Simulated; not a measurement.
# YSi2Os2: a trial structure relaxed, part 3 of 3

Aim: relax YSi2Os2 from this start, structure reported for this formula (I4/mmm, No. 139), and see where it ends.

DFT PBE, scalar-relativistic, plane waves, PAW. The steps go on from the part before.

### Step 4. A further run, with the input changed

The COD entry's cell or inner coordinates are ideal or old and differ from later refinements, so a difference from it is no clean test against experiment.

input.yaml reads:

```yaml
crystal:
  lattice:
    - [-2.0853254547, 2.0853254547, 4.8503900977]
    - [2.0853254547, -2.0853254547, 4.8503900977]
    - [2.0853254547, 2.0853254547, -4.8503900977]
  atoms:
    - { symbol: "Y", position: [0.0, 0.0, 0.0] }
    - { symbol: Si, position: [0.3719834324, 0.3719834324, 0.0] }
    - { symbol: Si, position: [0.6280165676, 0.6280165676, 0.0] }
    - { symbol: Os, position: [0.75, 0.25, 0.5] }
    - { symbol: Os, position: [0.25, 0.75, 0.5] }
basis:
  ecutwfc: 420
kpoints:
  mp_grid: { grid: [12, 12, 12] }
hamiltonian:
  xc: pbe
scf:
  occupations: { method: gaussian, width: 0.1 }
  max_iter: 75
output:
  forces: true
  eigenvalues: true
  stress: true
magnetization:
  spin_polarized: true
  initial_magnetization: 7
```

On the command line:

```console
> dft run input.yaml --threads 1 --pin off --max-ram 2560MiB --backend cpu --events-out ev --progress --plain --runs-dir out
```

What it wrote (excerpt; [...] marks lines left out):

```text
Warning: where an SCF of this run starts from atoms to list the orders of its open shells, Y (site 0, from 0) starts with 1.00 μB on its 4d shell, in the place of the 1.40 μB that the deck gives it: its open shells can hold no more by Hund's first rule. To start from spheres of the given [...]
Warning: RAYON_NUM_THREADS=1 ignored (pool sized by the plan → 1); use --threads N
[...]
Pseudopotentials: kind: paw
Pseudopotential: Y, paw, valence charge 11, recommended cutoff 420 eV (normal), Y.paw
Pseudopotential: Si, paw, valence charge 4, recommended cutoff 420 eV (normal), Si.paw
Pseudopotential: Os, paw, valence charge 16, recommended cutoff 420 eV (normal), Os.paw
Functional definition: PBE
[...]
WARN: the starting moments were not kept: the SCF closed with an absolute magnetisation of 1.9e-6 μB, where they sum to 7 μB in size (5 sites). That is at most 0.1 of that sum. Measured as dr2_m measures the in/out step, that magnetisation stands 2.6e-13 eV from none, at or under the [...]
Free energy (F): -27892.944079 eV
[...]
E sigma→0 (E₀):  -27892.937208 eV
Entropy (-TS):   -0.013740 eV (-2.748 meV/atom)
Fermi energy:    15.340288 eV
[...]
--- Forces (eV/Å), atoms counted from 1 ---
  atom   1  Y      0.00000000     0.00000000     0.00000000
  atom   2  Si     0.00000000     0.00000000    -0.00037616
  atom   3  Si     0.00000000     0.00000000     0.00037616
  atom   4  Os     0.00000000    -0.00000000     0.00000000
  atom   5  Os     0.00000000     0.00000000     0.00000000
[...]
--- Stress (GPa, compression-positive) ---
        0.000538       0.000000      -0.000000
        0.000000       0.000538       0.000000
        0.000000       0.000000       0.006744
  P = ⅓ Tr σ = 0.0026 GPa (0.026 kbar)
--- Band table (eV; the first three rows and the last of 326) ---
[...]
```

Wall time 62 s (1 thread of Oxide Virtual Turin-like (Zen 5), shared host); peak memory 0.94 GiB.

### Step 5. A look at that input

The program finished normally, with warnings (given moment on shells, seeded moment not kept). Its log warns: «where an SCF of this run starts from atoms to list the orders of its open shells, Y (site 0, from 0) starts with 1.00 μB on its 4d shell ...»

In the input, magnetization.spin_polarized is true; magnetization.initial_magnetization is 7. A typed moment is only a start; here the run ends at the energy of the run without it (within 1 meV an atom), so the result stands.

No remedy is needed.

```
    run     ending  energy change  pressure (GPa)  gap (eV)  force (eV/Å)  cycles     time
 step 3  converged              0             0.0      0.00          0.00       -  2.3 min
altered  converged   0.0 meV/atom             0.0      0.00          0.00      11     62 s
```

With the changed spin polarisation the energy stays within 0.5 meV/atom: no moment survives, so both runs end on the same non-magnetic state.

### Step 6. Results

This closing draws on all 3 parts. Changes of volume or cell count from the first structure of part 1.

Formation energies count from the elements, computed with the same settings in runs not shown here.

| quantity | value |
| --- | --- |
| cell (conventional) | a = 4.171 Å, b = 4.171 Å, c = 9.701 Å, α = 90.00°, β = 90.00°, γ = 90.00° |
| space group | I4/mmm (No. 139) |
| volume | 16.87 Å³/atom |
| gap on the mesh | none (metal) |
| formation energy from the elements | -0.711 eV/atom |

In words: The space group stayed I4/mmm, and from the first guess the volume went from 16.57 to 16.87 Å³/atom. With -0.71 eV/atom it lies under the elements, which doesn't yet make it stable against other compounds of them. Spin-orbit coupling is left out for Os.
